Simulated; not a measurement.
# SiC with a defect (Si on a C site): a single-point run

Wanted: field gradients for SiC with a defect (Si on a C site).

Program: an electronic-structure code. Level of theory: Kohn-Sham DFT, with the functional, basis and potentials that each input names. These are calculated values, not measurements.

### 1 The starting structure

The structure is cubic, space group F-43m (No. 216). The conventional cell has a = 13.074 Å, b = 13.074 Å, c = 13.074 Å, α = 90.00°, β = 90.00°, γ = 90.00°. Si (site symmetry 3m) has 1 Si at 1.89 Å and 3 C at 1.89 Å as nearest neighbours. Si (site symmetry 2mm) has 4 C at 1.89 Å as nearest neighbours. Around Si (site symmetry m) lie 4 C at 1.89 Å. Around Si (site symmetry -43m) lie 4 C at 1.89 Å. Si (site symmetry 3m) is surrounded by 4 C at 1.89 Å. Si (site symmetry -43m) is surrounded by 4 Si at 1.89 Å. C (site symmetry m) is surrounded by 4 Si at 1.89 Å. C (site symmetry 3m) has 4 Si at 1.89 Å as nearest neighbours.

As a file:

```cif
data_structure
_symmetry_space_group_name_H-M 'F-43m'
_symmetry_Int_Tables_number 216
_cell_length_a 13.0740
_cell_length_b 13.0740
_cell_length_c 13.0740
_cell_angle_alpha 90.000
_cell_angle_beta 90.000
_cell_angle_gamma 90.000
_cell_volume 2234.73
loop_
_atom_site_label
_atom_site_type_symbol
_atom_site_symmetry_multiplicity
_atom_site_Wyckoff_symbol
_atom_site_fract_x
_atom_site_fract_y
_atom_site_fract_z
_atom_site_occupancy
Si1 Si 16 e 0.41667 0.08333 0.41667 1
Si2 Si 24 g 0.75000 0.08333 0.75000 1
Si3 Si 48 h 0.25000 0.41667 0.58333 1
Si4 Si 4 d 0.75000 0.25000 0.25000 1
Si5 Si 16 e 0.08333 0.08333 0.41667 1
Si6 Si 4 a 0.50000 0.50000 0.00000 1
C1 C 48 h 0.66667 0.50000 0.16667 1
C2 C 16 e 0.83333 0.33333 0.16667 1
C3 C 16 e 0.16667 0.16667 0.33333 1
C4 C 24 f 0.00000 0.16667 0.50000 1
```

### 2 Input and run

File input.yaml:

```yaml
crystal:
  lattice:
    - [0.0, 6.537, 6.537]
    - [6.537, 0.0, 6.537]
    - [6.537, 6.537, 0.0]
  atoms:
    - { symbol: Si, position: [0.0, 0.0, 0.0] }
    - { symbol: Si, position: [0.0, 0.0, 0.3333333333] }
    - { symbol: Si, position: [0.0, 0.0, 0.6666666667] }
    - { symbol: Si, position: [0.0, 0.3333333333, 0.0] }
    - { symbol: Si, position: [0.0, 0.3333333333, 0.3333333333] }
    - { symbol: Si, position: [0.0, 0.3333333333, 0.6666666667] }
    - { symbol: Si, position: [0.0, 0.6666666667, 0.0] }
    - { symbol: Si, position: [0.0, 0.6666666667, 0.3333333333] }
    - { symbol: Si, position: [0.0, 0.6666666667, 0.6666666667] }
    - { symbol: Si, position: [0.3333333333, 0.0, 0.0] }
    - { symbol: Si, position: [0.3333333333, 0.0, 0.3333333333] }
    - { symbol: Si, position: [0.3333333333, 0.0, 0.6666666667] }
    - { symbol: Si, position: [0.3333333333, 0.3333333333, 0.0] }
    - { symbol: Si, position: [0.3333333333, 0.3333333333, 0.3333333333] }
    - { symbol: Si, position: [0.3333333333, 0.3333333333, 0.6666666667] }
    - { symbol: Si, position: [0.3333333333, 0.6666666667, 0.0] }
    - { symbol: Si, position: [0.3333333333, 0.6666666667, 0.3333333333] }
    - { symbol: Si, position: [0.3333333333, 0.6666666667, 0.6666666667] }
    - { symbol: Si, position: [0.6666666667, 0.0, 0.0] }
    - { symbol: Si, position: [0.6666666667, 0.0, 0.3333333333] }
    - { symbol: Si, position: [0.6666666667, 0.0, 0.6666666667] }
    - { symbol: Si, position: [0.6666666667, 0.3333333333, 0.0] }
    - { symbol: Si, position: [0.6666666667, 0.3333333333, 0.3333333333] }
    - { symbol: Si, position: [0.6666666667, 0.3333333333, 0.6666666667] }
    - { symbol: Si, position: [0.6666666667, 0.6666666667, 0.0] }
    - { symbol: Si, position: [0.6666666667, 0.6666666667, 0.3333333333] }
    - { symbol: Si, position: [0.6666666667, 0.6666666667, 0.6666666667] }
    - { symbol: Si, position: [0.0833333333, 0.0833333333, 0.0833333333] }
    - { symbol: C, position: [0.0833333333, 0.0833333333, 0.4166666667] }
    - { symbol: C, position: [0.0833333333, 0.0833333333, 0.75] }
    - { symbol: C, position: [0.0833333333, 0.4166666667, 0.0833333333] }
    - { symbol: C, position: [0.0833333333, 0.4166666667, 0.4166666667] }
    - { symbol: C, position: [0.0833333333, 0.4166666667, 0.75] }
    - { symbol: C, position: [0.0833333333, 0.75, 0.0833333333] }
    - { symbol: C, position: [0.0833333333, 0.75, 0.4166666667] }
    - { symbol: C, position: [0.0833333333, 0.75, 0.75] }
    - { symbol: C, position: [0.4166666667, 0.0833333333, 0.0833333333] }
    - { symbol: C, position: [0.4166666667, 0.0833333333, 0.4166666667] }
    - { symbol: C, position: [0.4166666667, 0.0833333333, 0.75] }
    - { symbol: C, position: [0.4166666667, 0.4166666667, 0.0833333333] }
    - { symbol: C, position: [0.4166666667, 0.4166666667, 0.4166666667] }
    - { symbol: C, position: [0.4166666667, 0.4166666667, 0.75] }
    - { symbol: C, position: [0.4166666667, 0.75, 0.0833333333] }
    - { symbol: C, position: [0.4166666667, 0.75, 0.4166666667] }
    - { symbol: C, position: [0.4166666667, 0.75, 0.75] }
    - { symbol: C, position: [0.75, 0.0833333333, 0.0833333333] }
    - { symbol: C, position: [0.75, 0.0833333333, 0.4166666667] }
    - { symbol: C, position: [0.75, 0.0833333333, 0.75] }
    - { symbol: C, position: [0.75, 0.4166666667, 0.0833333333] }
    - { symbol: C, position: [0.75, 0.4166666667, 0.4166666667] }
    - { symbol: C, position: [0.75, 0.4166666667, 0.75] }
    - { symbol: C, position: [0.75, 0.75, 0.0833333333] }
    - { symbol: C, position: [0.75, 0.75, 0.4166666667] }
    - { symbol: C, position: [0.75, 0.75, 0.75] }
kpoints:
  mp_grid: { grid: [3, 3, 3] }
scf:
  occupations: { method: cold, width: 0.3 }
  lower_state_search: light
hamiltonian:
  xc: pbe
  pseudopotentials: { kind: nc }
output:
  forces: true
  stress: true
  populations: true
  efg: { contact_densities: true }
```

Launch:

```console
dft run input.yaml --threads 1 --pin off --max-ram 3072MiB --backend cpu --events-out ev --progress --plain --runs-dir out
```

Output:

```text
Error: output.efg without hamiltonian.pseudopotentials.kind: paw|paw_fr|all_electron or hamiltonian.pseudopotentials.kind: all_electron — the all-electron EFG reconstruction needs the PAW one-centre densities; drop the efg request, or set kind: paw (paw_fr under spin-orbit coupling) (under a functional that reads the kinetic-energy density, kind: paw is refused in some combinations and carries risks of its own in the rest: see hamiltonian.xc for the refusals and hamiltonian.pseudopotentials.kind for the risks, both in the input reference; kind: paw is refused beside gw.static_remainder)
```

Run time: 0.01 s. Hardware: 1 thread of Intel Xeon 6975P-C (Granite Rapids), shared host; peak memory 0.07 GiB.

### 3 What went wrong

The run ended at the input check. The line that matters: «output.efg without hamiltonian.pseudopotentials.kind: paw|paw_fr|all_electron or hamiltonian.pseudopotentials.kind: all_electron — the all-electron EFG reconstruction needs the PAW one-centre densities; drop the efg request ...»

The feature isn't built for the set-up chosen.

What to do: leave the request out or change the method.

### 4 Summary of results

| quantity | value |
| --- | --- |
| ending | refused |
| cause | not implemented for this set-up |

Nothing from this run should be quoted.
